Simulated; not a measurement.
# ZrNbN2 (R-3m): band structure with PBEsol

Aim: the band structure of ZrNbN2 with PBEsol.

All numbers are computed with an electronic-structure code; they aren't measurements. Logs are shortened: lines on timing, memory, paths and dates and some standing lists are left out, and cuts for length are marked.

## 1. Starting point

The structure is trigonal, space group R-3m (No. 166). Conventional cell: a = 3.223 Å, b = 3.223 Å, c = 15.518 Å, α = 90.00°, β = 90.00°, γ = 120.00°. Around Nb (site symmetry -3m) lie 6 N at 2.26 Å. Around Zr (site symmetry -3m) lie 6 N at 2.27 Å. N (site symmetry 3m) has 3 Nb at 2.26 Å and 3 Zr at 2.27 Å as nearest neighbours.

The cell comes from a database or a generator and needn't be the stable form of this composition.

## 2. Band structure, PBEsol

Input file input.yaml:

```yaml
crystal:
  lattice:
    - [1.6116010558, 0.9304583034, 5.1727025522]
    - [-1.6116010558, 0.9304583034, 5.1727025522]
    - [0.0, -1.8609166068, 5.1727025522]
  atoms:
    - { symbol: Nb, position: [0.0, 0.0, 0.0] }
    - { symbol: Zr, position: [0.5, 0.5, 0.5] }
    - { symbol: "N", position: [0.250783, 0.250783, 0.250783] }
    - { symbol: "N", position: [0.749217, 0.749217, 0.749217] }
hamiltonian:
  xc: pbesol
  pseudopotentials: { kind: paw }
kpoints:
  mp_grid: { grid: [10, 10, 10] }
  band_path:
    path:
      - [[0.0, 0.0, 0.0], [0.5, 0.0, 0.0], [0.5, 0.1882375317, -0.1882375317]]
      - [[0.8117624683, 0.5, 0.1882375317], [0.5, 0.5, 0.5], [0.0, 0.0, 0.0], [0.3441187658, 0.0, -0.3441187658]]
      - [[0.6558812342, 0.3441187658, 0.0], [0.5, 0.5, 0.0], [0.6558812342, 0.6558812342, 0.1882375317], [0.5, 0.5, 0.5]]
      - [[0.5, 0.0, 0.0], [0.8117624683, 0.3441187658, 0.3441187658]]
    npoints: 14
scf:
  occupations: { method: fermi_dirac, width: 0.05 }
  n_extra_bands: 10
output:
  forces: true
  stress: true
  eigenvalues: true
  fatbands: true
  write_density: true
  write_potential: true
  elf: true
  volumetric_format: npy
```

Potentials or basis: built-in PAW.

Launch:

```sh
dft run input.yaml --threads 2 --pin off --max-ram 5632MiB --backend cpu --events-out ev --progress --plain --runs-dir out
```

Standard output:

```text
Warning: RAYON_NUM_THREADS=2 ignored (pool sized by the plan → 2); use --threads N
basis.fft_grid_basis auto: the FFT boxes are laid along the combinations [[1, -1, 0], [0, 1, 0], [0, -1, 1]] of the cell's own vectors, 3.223, 5.497 and 3.223 Å long. The dense box has 24×40×24 points. Along the cell's own vectors, as sized, it would have 40×40×40, 2.78 times as many. Of the 12 symmetry operations that the crystal satisfies within crystal.symmetry.tolerance (time reversal apart; of a slab, those that keep its plane) the dense box along the cell's own vectors carries 12, and the one as laid loses 8 of those. basis.fft_grid_basis: typed keeps the cell's own vectors: state it where this run's energies or levels are differenced outside the engine with another run's, or held beside a run that keeps those vectors. Those combinations have planes normal to reciprocal vector 3, as the cell's own vectors have. Each planar average written beside output.write_density, output.write_potential has a row for each plane of the box: 24. The volumetric files lie along those combinations, not along the cell's own vectors: a cube or XSF file states them, and fields.json those of NumPy files.
scf.n_extra_bands = 10 over 18 filled bands (N_el = 35.0): the run solves 28 bands
Engine: dft, aarch64-unknown-linux-gnu
Pseudopotentials: kind: paw
Pseudopotential: Nb, paw, valence charge 13, recommended cutoff 420 eV (normal), Nb.paw
Pseudopotential: Zr, paw, valence charge 12, recommended cutoff 420 eV (normal), Zr.paw
Pseudopotential: N, paw, valence charge 5, recommended cutoff 420 eV (normal), N.paw
Functional definition: PBEsol
  exchange = pbesol_x
  correlation = pbesol_c
Crystal: 4 atoms, lattice volume = 46.540 Å³
Basis set: ecut = 420 eV, 923 PW (Γ), FFT grids on a1−a2, a2, −a2+a3, exchange–correlation on 48×80×48 points (8 copies of the dense FFT grid, shifted against one another)
Bands: 28, of which v1, the nominal top of the filled ones, is band 18 counted from 1 (17 counted from 0)
Symmetry: 12 space group operations
Space group: R-3m (ITA 166), of the structure as read, at distance tolerance 3.6e-5 Å
k-points: 116 of 1000
Non-local potential: Nb, projectors of the file, l = 0: 3, l = 1: 2, l = 2: 2, l = 3: 1
Non-local potential: Zr, projectors of the file, l = 0: 3, l = 1: 2, l = 2: 2, l = 3: 2
Non-local potential: N, projectors of the file, l = 0: 2, l = 1: 2, l = 2: 1
PAW form: soft (Blöchl's): semilocal exchange-correlation on the pseudo side does not see the compensation charge
PAW frozen core: Nb, regenerated for the run's functional, and the local potential with it (the file was generated under x = pbe(κ = 0.804, μ = 0.2195149727645171), c = pbe(β = 0.06672455060314922))
PAW frozen core: Zr, regenerated for the run's functional, and the local potential with it (the file was generated under x = pbe(κ = 0.804, μ = 0.2195149727645171), c = pbe(β = 0.06672455060314922))
PAW frozen core: N, regenerated for the run's functional, and the local potential with it (the file was generated under x = pbe(κ = 0.804, μ = 0.2195149727645171), c = pbe(β = 0.06672455060314922))
PAW one-centre angular grid: Nb, 590 points (default); XC on 64 Gauss nodes
PAW one-centre angular grid: Zr, 590 points (default); XC on 64 Gauss nodes
PAW one-centre angular grid: N, 110 points (default); XC on 64 Gauss nodes
Initial density: superposition of atomic densities (neutral atoms: chi_scale 0, normalization atom), corrected by the library's trained network
Initial wavefunctions: pseudopotential atomic-orbital guess
Functional: x = pbesol(κ = 0.804, μ = 0.12345679012345678), c = pbesol(β = 0.046)
SCF iter   1: F=—  HF=-9387.212161 eV  |F-HF|=—  |Δ(HF+E_count)|=         —  Δρ=1.28e-2  dr2=7.96e-2  ethr=1.77e-3  ⟨swp⟩=5.7  Hψ=13925  notcnv=0  defer=63
preconditioner: auto → Kerker (q_TF=auto, 2.602 Å⁻¹)  [metal: Δε(μ)=0.026 eV  Ē_g=11.008 eV  σ=0.050 eV  W_gap=0.13  n_scr=16 (ndim 8)  ℏωp=23.7 eV  f_vac=0.000  D(μ)=1.59/eV (n_scr^D=16)]
SCF iter   2: F=—  HF=-9387.198188 eV  |F-HF|=—  |Δ(HF+E_count)|=   1.40e-2  Δρ=6.21e-3  dr2=2.08e-2  ethr=2.28e-4  ⟨swp⟩=2.0  Hψ=4633  notcnv=0  defer=221
SCF iter   3: F=—  HF=-9387.193702 eV  |F-HF|=—  |Δ(HF+E_count)|=   4.49e-3  Δρ=8.09e-4  dr2=3.08e-4  ethr=5.94e-5  ⟨swp⟩=2.0  Hψ=4524  notcnv=0  defer=221
SCF iter   4: F=—  HF=-9387.193629 eV  |F-HF|=—  |Δ(HF+E_count)|=   7.32e-5  Δρ=1.10e-4  dr2=2.76e-6  ethr=8.81e-7  ⟨swp⟩=2.1  Hψ=3553  notcnv=0  defer=221
SCF iter   5: F=—  HF=-9387.193628 eV  |F-HF|=—  |Δ(HF+E_count)|=   6.35e-7  Δρ=2.29e-5  dr2=1.71e-7  ethr=7.89e-9  ⟨swp⟩=2.2  Hψ=4547  notcnv=0  defer=221
SCF iter   6: F=-9387.193628 eV  HF=-9387.193628 eV  |F-HF|=2.05e-9  |Δ(HF+E_count)|=   2.68e-8  Δρ=3.81e-6  dr2=6.20e-9  ethr=2.86e-10  ⟨swp⟩=11.1  Hψ=17143  notcnv=0
SCF 1 converged in 6 iterations: F = -9387.193628 eV  dr2 = 6.20e-9
NSCF: frozen V_eff on 130 k-points
SCF converged after 6 iterations
Free energy (F): -9387.193628 eV
Harris-Foulkes:  -9387.193628 eV  (|F-HF|=2.05e-9)
Internal energy: -9387.180498 eV  (E = F + TS)
E sigma→0 (E₀):  -9387.187063 eV
Entropy (-TS):   -0.013131 eV (-3.283 meV/atom)
Fermi energy:    18.288564 eV
--- Per-component energies (eV) ---
  E_band       = -61.380791
  E_kinetic    = 989.869646
  E_local      = -1394.831274  (includes V_loc(G=0)·N_el)
  E_nonlocal   = 289.968726
  E_hartree    = 418.865445
  E_xc         = -456.420758
  E_vxc        = -558.195811  (∫ρ·V_xc dr)
  E_paw        = -6160.859701  (= ΣΔE_a)
  E_vpaw       = -225.924260  (= ΣTr[D̂ρ^β])
  E_aug_tail   = 0.000209  (compensation charges beyond the density's cutoff)
  E_ewald      = -3074.183417
  E_core_change = 0.410627  (= ΣΔE_core)
  E_smearing   = -0.013131  (= −TS)
  E_closure    = 0.000000  (closes the sum)
  Σ components = -9387.193628   (vs F -9387.193628, Δ=0.00e0)
--- Forces (eV/Å), atoms counted from 1 ---
  atom   1  Nb    -0.00000000     0.00000000     0.00000000
  atom   2  Zr    -0.00000000     0.00000000     0.00000000
  atom   3  N      0.00000000    -0.00000000     0.08458459
  atom   4  N     -0.00000000     0.00000000    -0.08458459
  max |Σ_I F_I| component: 1.39e-17 eV/Å
--- Stress (GPa, compression-positive) ---
      -13.105748       0.000000       0.000000
        0.000000     -13.105748      -0.000000
        0.000000      -0.000000     -11.340758
  P = ⅓ Tr σ = -12.5174 GPa (-125.174 kbar)
--- Band table (eV; the first three rows and the last of 116) ---
  k-point 0: bands = ["-37.7102", "-31.2542", "-13.9565", "-13.5986", "-13.5986", "-9.5406", "-8.9979", "-8.9979", "1.6354", "3.9570", "10.1138", "12.0368", "12.0368", "15.4077", "15.4077", "15.4963", "17.0086", "17.0086", "17.2809", "18.9824", "18.9824", "20.7632", "20.7632", "20.8483", "21.1714", "22.7848", "25.4865", "25.4865"]
  k-point 1: bands = ["-37.7048", "-31.2445", "-13.9408", "-13.6534", "-13.6103", "-9.5273", "-9.0943", "-9.0170", "1.8158", "3.8014", "10.3627", "12.1433", "12.2285", "14.3756", "14.9925", "15.0192", "17.0099", "17.5304", "17.7184", "19.2496", "19.8384", "20.2536", "20.6877", "20.7012", "21.7350", "23.5069", "25.3180", "25.4049"]
  k-point 2: bands = ["-37.6905", "-31.2193", "-13.9002", "-13.7938", "-13.6408", "-9.4922", "-9.3367", "-9.0665", "2.2640", "3.4688", "10.9404", "12.4149", "12.6344", "12.8631", "14.2359", "14.3556", "16.8344", "18.4557", "18.6604", "19.4240", "19.9527", "20.4497", "20.6583", "21.0594", "23.1107", "23.7274", "25.1657", "26.3607"]
  k-point 115: bands = ["-37.7099", "-31.2556", "-13.9119", "-13.5984", "-13.5984", "-9.6370", "-8.9990", "-8.9990", "2.7034", "2.7430", "12.1872", "12.4372", "13.0401", "13.0401", "13.3859", "13.3859", "18.0067", "18.0067", "18.0175", "18.7759", "19.2220", "19.2220", "21.8716", "21.8716", "22.9603", "22.9603", "23.5182", "23.5677"]
```

It took 6.6 s on 2 threads of Arm Neoverse V2, shared host; peak memory 0.43 GiB.

Results:

- Free energy: -9387.1936 eV
- Pressure: -12.5 GPa
- Largest force: 0.085 eV/Å
- Band gap on the k mesh: none (metal or under the smearing width)

Forces in eV/Å, atoms in the order of the input:
```
Nb   0.000  0.000  0.000
Zr   0.000  0.000  0.000
N    0.000  0.000  0.085
N    0.000  0.000 -0.085
```

Levels at the corners of the path, in eV from the Fermi level:
```csv
point,band 13,band 14,band 15,band 16,band 17,band 18,band 19,band 20,band 21,band 22
Γ,-6.25,-2.88,-2.88,-2.79,-1.28,-1.28,-1.01,0.69,0.69,2.47
L,-5.53,-5.40,-5.14,-4.99,-1.34,-0.63,1.88,2.03,3.43,3.64
B1,-5.49,-5.30,-5.26,-5.24,-0.43,-0.22,1.27,2.44,3.02,3.08
B,-5.49,-5.30,-5.26,-5.24,-0.43,-0.22,1.27,2.44,3.02,3.08
Z,-5.25,-5.25,-4.90,-4.90,-0.28,-0.28,-0.27,0.49,0.93,0.93
Γ,-6.25,-2.88,-2.88,-2.79,-1.28,-1.28,-1.01,0.69,0.69,2.47
X,-5.49,-5.37,-5.24,-5.19,-0.48,0.51,0.67,2.54,2.64,3.27
Q,-5.49,-5.37,-5.24,-5.19,-0.48,0.51,0.67,2.54,2.64,3.27
F,-6.04,-5.04,-4.09,-3.50,-3.41,1.69,1.89,2.40,2.58,3.94
P1,-5.92,-5.31,-4.31,-3.68,-3.14,1.65,1.68,2.14,2.52,3.77
Z,-5.25,-5.25,-4.90,-4.90,-0.28,-0.28,-0.27,0.49,0.93,0.93
L,-5.53,-5.40,-5.14,-4.99,-1.34,-0.63,1.88,2.03,3.43,3.64
P,-5.92,-5.31,-4.31,-3.68,-3.14,1.65,1.68,2.14,2.52,3.77
```

Caveat: the pressure holds a Pulay correction of +0.4 GPa for the finite cutoff; the PAW data sets come from PBE, with cores solved anew for the run's functional, which leaves a small shift of forces and pressure.

## 3. For comparison

An earlier run on the cell as given: functional PBEsol; potentials or basis built-in PAW; cutoff 420 eV (not typed: the program's choice for these potentials); k mesh 10 × 10 × 10; occupations fermi-dirac, width 0.05 eV; no spin polarisation.

* Pressure: -12.5 GPa
* Largest force: 0.085 eV/Å
* Band gap on the k mesh: none (metal or under the smearing width)
